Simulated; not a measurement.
# C2H4BNO: a spread of methods and bases

How do the results and run time of C2H4BNO respond when the settings are drawn wide?

Method: the settings change from run to run; program: unnamed code, Gaussian basis.

### 1 The relaxed structure

An earlier PBE0-D4 in a triple-zeta def2 set relaxation fixed the geometry.

SMILES `BCOC#N`, 9 atoms, charge 0, spin multiplicity 1.

Atoms are counted from 1 here; the program's logs count them from 0.

Bond lengths: B1–C2 1.547 Å, B1–H6 1.194 Å, B1–H7 1.191 Å, C2–O3 1.454 Å, C2–H8 1.099 Å, C2–H9 1.099 Å, O3–C4 1.281 Å, C4–N5 1.155 Å. Angles: C2–B1–H6 116.7°, C2–B1–H7 122.0°, H6–B1–H7 121.3°, B1–C2–O3 112.8°, B1–C2–H8 110.2°, B1–C2–H9 110.1°, O3–C2–H8 108.9°, O3–C2–H9 108.9°, H8–C2–H9 105.8°, C2–O3–C4 115.0°, O3–C4–N5 178.5°.

### 2 B97/def2-mTZVP

Options: high accuracy.

in.yaml reads:

```yaml
crystal:
  periodic: [false, false, false]
  atoms:
    - {symbol: B, position_ang: [0.423235, 1.017682, 1.186606]}
    - {symbol: C, position_ang: [-0.229876, 0.236641, 0.022119]}
    - {symbol: O, position_ang: [0.545130, -0.926099, -0.380788]}
    - {symbol: C, position_ang: [0.042074, -1.604673, -1.343609]}
    - {symbol: N, position_ang: [-0.387910, -2.235745, -2.210210]}
    - {symbol: H, position_ang: [-0.155195, 1.987225, 1.574017]}
    - {symbol: H, position_ang: [1.452621, 0.674543, 1.677599]}
    - {symbol: H, position_ang: [-1.239923, -0.090423, 0.305124]}
    - {symbol: H, position_ang: [-0.361655, 0.894549, -0.847960]}
basis:
  gaussian: {orbitals: def2-mTZVP}
hamiltonian: {xc: {name: B97}}
accuracy: high
output: {forces: true}
```

Run with:

```sh
dft run in.yaml --threads 2 --pin off --events-out ev --progress --plain --max-ram 4352MiB
```

Log:

```text
Functional definition: B97
  name "B97"
  cite "Becke, J. Chem. Phys. 107, 8554 (1997) doi:10.1063/1.475007"
  parameter cx = 0.1943
  parameter cx0 = 0.8094
  parameter cx1 = 0.5073
  parameter cx2 = 0.7481
  parameter css0 = 0.1737
  parameter css1 = 2.3487
  parameter css2 = -2.4868
  parameter cos0 = 0.9454
  parameter cos1 = 0.7471
  parameter cos2 = -4.5961
  exchange = spin_sum(e_x_unif_s*poly(b97_u_x, cx0, cx1, cx2)) + cx*exact_x
  correlation = spin_sum(e_c_pw_same_spin*poly(b97_u_same, css0, css1, css2))
      + integral(e_c_pw_opposite_spin*poly(b97_u_opposite, cos0, cos1, cos2))
2270 factors; integrals over basis functions are off by at most 5.5e-9 eV
mean field evaluation 1: about -6343.1980 eV, gradient 5.9e1 eV
mean field evaluation 2: about -6332.4883 eV, gradient 8.9e1 eV
mean field evaluation 4: about -6349.9997 eV, gradient 5.5e0 eV
mean field evaluation 8: about -6350.2515 eV, gradient 8.7e-1 eV
mean field evaluation 16: about -6350.2531 eV, gradient 7.9e-5 eV
mean field -6350.25308853 eV, -233.3674966474 hartree, gradient 4.9e-8 eV, S^2 0.000000; 0 other end points of the search recorded, 0 dependent functions left out
the calculation of the forces begins
reference -6350.25309103 eV, -233.3674967393 hartree; 18, 18 occupied and 94, 94 virtual orbitals, 2270 factors
Total energy: -6350.25309103 eV, -233.3674967393 hartree
Atom 0 at     0.423235     1.017682     1.186606 Å, force     0.128018     0.147209     0.223375 eV/Å
Atom 1 at    -0.229876     0.236641     0.022119 Å, force    -0.211179     0.230235     0.035883 eV/Å
Atom 2 at     0.545130    -0.926099    -0.380788 Å, force     0.367458    -0.052192     0.235342 eV/Å
Atom 3 at     0.042074    -1.604673    -1.343609 Å, force     0.143814     0.145083     0.233426 eV/Å
Atom 4 at    -0.387910    -2.235745    -2.210210 Å, force    -0.313392    -0.474408    -0.643930 eV/Å
Atom 5 at    -0.155195     1.987225     1.574017 Å, force     0.039248    -0.044309    -0.007830 eV/Å
Atom 6 at     1.452621     0.674543     1.677599 Å, force    -0.055202     0.031847    -0.014895 eV/Å
Atom 7 at    -1.239923    -0.090423     0.305124 Å, force    -0.067652    -0.012211    -0.006481 eV/Å
Atom 8 at    -0.361655     0.894549    -0.847960 Å, force    -0.031113     0.028747    -0.054890 eV/Å
Dipole moment:    -0.024632     0.727135     0.602372 e Å
```

It took 16 s on 2 threads of Arm Neoverse V2, shared host; peak memory 0.58 GiB.

Largest force 0.859 eV/Å, dipole 4.54 D.

### 3 r2SCAN0/def2-TZVPP

Options: atoms shaken by 0.08 Å.

in.yaml reads:

```yaml
crystal:
  periodic: [false, false, false]
  atoms:
    - {symbol: B, position_ang: [0.457404, 0.991721, 1.368658]}
    - {symbol: C, position_ang: [-0.205217, 0.100046, 0.033987]}
    - {symbol: O, position_ang: [0.551110, -0.892065, -0.391063]}
    - {symbol: C, position_ang: [0.024595, -1.668469, -1.334777]}
    - {symbol: N, position_ang: [-0.373737, -2.151694, -2.214433]}
    - {symbol: H, position_ang: [-0.159300, 1.973426, 1.560035]}
    - {symbol: H, position_ang: [1.414988, 0.611815, 1.571594]}
    - {symbol: H, position_ang: [-1.115554, -0.153310, 0.328637]}
    - {symbol: H, position_ang: [-0.379059, 0.856336, -0.808697]}
basis:
  gaussian: {orbitals: def2-TZVPP}
hamiltonian: {xc: {name: r2SCAN0}}
```

Same command.

Log:

```text
Functional definition: r2SCAN0
  name "r2SCAN0"
  cite "Bursch, Neugebauer, Ehlert & Grimme, J. Chem. Phys. 156, 134105 (2022) doi:10.1063/5.0086040"
  cite "Furness, Kaplan, Ning, Perdew & Sun, J. Phys. Chem. Lett. 11, 8208 (2020) doi:10.1021/acs.jpclett.0c02405"
  cite "Furness, Kaplan, Ning, Perdew & Sun, J. Phys. Chem. Lett. 11, 9248 (2020) doi:10.1021/acs.jpclett.0c03077"
  parent r2scan
  parameter a = 0.25
  parameter k0 = 0.174
  parameter k1 = 0.065
  parameter a1 = 4.9479
  exchange = (1 - a)*r2scan_x(k0 = k0, k1 = k1, a1 = a1) + a*exact_x
  correlation = r2scan_c
1071 factors; their error is unknown
mean field evaluation 1: about -6340.3269 eV, gradient 5.7e1 eV
mean field evaluation 2: about -6336.8226 eV, gradient 6.9e1 eV
mean field evaluation 4: about -6346.3446 eV, gradient 4.0e0 eV
mean field evaluation 8: about -6346.3790 eV, gradient 9.5e-2 eV
mean field evaluation 16: about -6346.3883 eV, gradient 2.5e-5 eV
mean field -6346.38826396 eV, -233.2254669642 hartree, gradient 2.5e-5 eV, S^2 0.000000; 0 other end points of the search recorded, 0 dependent functions left out
reference -6346.38827409 eV, -233.2254673365 hartree; 18, 18 occupied and 193, 193 virtual orbitals, 1071 factors
Total energy: -6346.38827409 eV, -233.2254673365 hartree
```

Wall time 4 s (2 threads of Arm Neoverse V2, shared host).

### 4 LC-wPBE/6-31G

Set apart from the defaults: density fitting with cc-pVTZ-jkfit, finite nuclei.

in.yaml reads:

```yaml
crystal:
  periodic: [false, false, false]
  atoms:
    - {symbol: B, position_ang: [0.423235, 1.017682, 1.186606]}
    - {symbol: C, position_ang: [-0.229876, 0.236641, 0.022119]}
    - {symbol: O, position_ang: [0.545130, -0.926099, -0.380788]}
    - {symbol: C, position_ang: [0.042074, -1.604673, -1.343609]}
    - {symbol: N, position_ang: [-0.387910, -2.235745, -2.210210]}
    - {symbol: H, position_ang: [-0.155195, 1.987225, 1.574017]}
    - {symbol: H, position_ang: [1.452621, 0.674543, 1.677599]}
    - {symbol: H, position_ang: [-1.239923, -0.090423, 0.305124]}
    - {symbol: H, position_ang: [-0.361655, 0.894549, -0.847960]}
basis:
  gaussian: {orbitals: 6-31G, fitting: {mean_field: cc-pVTZ-jkfit}, nuclear_model: gaussian}
hamiltonian: {xc: {name: LC-wPBE}}
```

Same command.

Log:

```text
Functional definition: LC-wPBE
  name "LC-wPBE"
  cite "Vydrov & Scuseria, J. Chem. Phys. 125, 234109 (2006) doi:10.1063/1.2409292"
  cite "Heyd & Scuseria, J. Chem. Phys. 120, 7274 (2004) doi:10.1063/1.1668634"
  cite "Ernzerhof & Perdew, J. Chem. Phys. 109, 3313 (1998) doi:10.1063/1.476928"
  cite "Perdew, Burke & Ernzerhof, Phys. Rev. Lett. 77, 3865 (1996) doi:10.1103/PhysRevLett.77.3865"
  parent pbe
  parameter omega = 0.4/bohr
  exchange = pbe_x_sr(omega) + exact_x_lr(omega)
  correlation = pbe_c
515 factors; integrals over basis functions are off by at most 3.3e-3 eV
515 factors; integrals over basis functions are off by at most 1.7e-6 eV
mean field evaluation 1: about -6338.4911 eV, gradient 4.7e1 eV
mean field evaluation 2: about -6335.3424 eV, gradient 6.4e1 eV
mean field evaluation 4: about -6343.2783 eV, gradient 3.6e0 eV
mean field evaluation 8: about -6343.3044 eV, gradient 4.8e-2 eV
mean field -6343.30444541 eV, -233.1121387228 hartree, gradient 3.4e-5 eV, S^2 0.000000; 0 other end points of the search recorded, 0 dependent functions left out
reference -6343.30444542 eV, -233.1121387229 hartree; 18, 18 occupied and 35, 35 virtual orbitals, 515 factors
Total energy: -6343.30444542 eV, -233.1121387229 hartree
```

Wall time 0.65 s (2 threads of Arm Neoverse V2, shared host).

### 5 r2SCAN/STO-3G

Set apart from the defaults: D4 dispersion.

in.yaml: that of step 4 with these lines changed.

```diff
@@ -13,3 +13,3 @@
 basis:
-  gaussian: {orbitals: 6-31G, fitting: {mean_field: cc-pVTZ-jkfit}, nuclear_model: gaussian}
-hamiltonian: {xc: {name: LC-wPBE}}
+  gaussian: {orbitals: STO-3G}
+hamiltonian: {xc: {name: r2SCAN}, dispersion: d4}
```

The command is unchanged.

Log:

```text
Functional definition: r2SCAN
  name "r2SCAN"
  cite "Furness, Kaplan, Ning, Perdew & Sun, J. Phys. Chem. Lett. 11, 8208 (2020) doi:10.1021/acs.jpclett.0c02405"
  cite "Furness, Kaplan, Ning, Perdew & Sun, J. Phys. Chem. Lett. 11, 9248 (2020) doi:10.1021/acs.jpclett.0c03077"
  parent r2scan
  parameter k0 = 0.174
  parameter k1 = 0.065
  parameter a1 = 4.9479
  exchange = r2scan_x(k0 = k0, k1 = k1, a1 = a1)
  correlation = r2scan_c
403 factors; integrals over basis functions are off by at most 8.5e-5 eV
mean field evaluation 1: about -6260.8505 eV, gradient 4.0e1 eV
mean field evaluation 2: about -6150.5039 eV, gradient 1.4e2 eV
mean field evaluation 4: about -6264.5227 eV, gradient 1.4e1 eV
mean field evaluation 8: about -6265.1557 eV, gradient 9.8e-2 eV
mean field evaluation 16: about -6265.0246 eV, gradient 1.6e-5 eV
mean field -6265.02463915 eV, -230.2354089026 hartree, gradient 1.6e-5 eV, S^2 0.000000; 0 other end points of the search recorded, 0 dependent functions left out
reference -6265.02464420 eV, -230.2354090881 hartree; 18, 18 occupied and 11, 11 virtual orbitals, 403 factors
Total energy: -6265.06002235 eV, -230.2367092113 hartree
```

It took 0.95 s on 2 threads of Arm Neoverse V2, shared host.

### 6 wB97X-V/def2-TZVP

This run has a grid of angular degree 23, a point charge of -1.00 e beside it.

in.yaml: that of step 5 with these lines changed.

```diff
@@ -13,3 +13,4 @@
 basis:
-  gaussian: {orbitals: STO-3G}
-hamiltonian: {xc: {name: r2SCAN}, dispersion: d4}
+  gaussian: {orbitals: def2-TZVP, final_grid: {core_spheres: 8, valence_spheres: 7, degree: 23}, point_charges: [{charge: -1.00, position_ang: [6.114, 0.491, -0.114]}]}
+hamiltonian: {xc: {name: wB97X-V}}
+output: {forces: true}
```

Same command.

Log:

```text
Functional definition: wB97X-V
  name "wB97X-V"
  cite "Mardirossian & Head-Gordon, Phys. Chem. Chem. Phys. 16, 9904 (2014) doi:10.1039/C3CP54374A"
  cite "Becke, J. Chem. Phys. 107, 8554 (1997) doi:10.1063/1.475007"
  cite "Vydrov & Van Voorhis, J. Chem. Phys. 133, 244103 (2010) doi:10.1063/1.3521275"
  parameter omega = 0.3/bohr
  parameter cx = 0.167
  parameter cx1 = 0.603
  parameter cx2 = 1.194
  parameter css0 = 0.556
  parameter css1 = -0.257
  parameter cos0 = 1.219
  parameter cos1 = -1.850
  parameter b = 6.0
  parameter c = 0.01
  exchange = spin_sum(e_x_unif_sr(omega)*poly(b97_u_x, 1 - cx, cx1, cx2)) + cx*exact_x_sr(omega) + exact_x_lr(omega)
  correlation = spin_sum(e_c_pw_same_spin*poly(b97_u_same, css0, css1))
      + integral(e_c_pw_opposite_spin*poly(b97_u_opposite, cos0, cos1)) + vv10(b, c)
1011 factors; their error is unknown
265 factors; integrals over basis functions are off by at most 1.3e-5 eV
mean field evaluation 1: about -6346.1046 eV, gradient 4.9e1 eV
mean field evaluation 2: about -6344.2846 eV, gradient 5.9e1 eV
mean field evaluation 4: about -6350.8391 eV, gradient 3.3e0 eV
mean field evaluation 8: about -6350.8695 eV, gradient 6.9e-2 eV
mean field evaluation 16: about -6350.8662 eV, gradient 7.5e-5 eV
mean field -6350.86616610 eV, -233.3900268325 hartree, gradient 2.1e-5 eV, S^2 0.000000; 0 other end points of the search recorded, 0 dependent functions left out
the calculation of the forces begins
reference -6350.86616391 eV, -233.3900267521 hartree; 18, 18 occupied and 161, 161 virtual orbitals, 1011 factors
Total energy: -6350.86616391 eV, -233.3900267521 hartree
Atom 0 at     0.423235     1.017682     1.186606 Å, force     0.348508     0.097074     0.195910 eV/Å
Atom 1 at    -0.229876     0.236641     0.022119 Å, force    -0.227665     0.013869    -0.208762 eV/Å
Atom 2 at     0.545130    -0.926099    -0.380788 Å, force     0.134551     0.008074     0.185616 eV/Å
Atom 3 at     0.042074    -1.604673    -1.343609 Å, force    -0.040424    -0.134745    -0.218450 eV/Å
Atom 4 at    -0.387910    -2.235745    -2.210210 Å, force    -0.072491     0.001368     0.013744 eV/Å
Atom 5 at    -0.155195     1.987225     1.574017 Å, force    -0.079559     0.050800     0.012222 eV/Å
Atom 6 at     1.452621     0.674543     1.677599 Å, force    -0.048238    -0.020490     0.010006 eV/Å
Atom 7 at    -1.239923    -0.090423     0.305124 Å, force    -0.023854    -0.049041     0.016338 eV/Å
Atom 8 at    -0.361655     0.894549    -0.847960 Å, force     0.048830     0.003510    -0.023479 eV/Å
Dipole moment:     0.115825     0.750907     0.634378 e Å
```

It took 4.6 s on 2 threads of Arm Neoverse V2, shared host.

Largest force 0.411 eV/Å, dipole 4.75 D.

(Continued in part 2 of 2.)
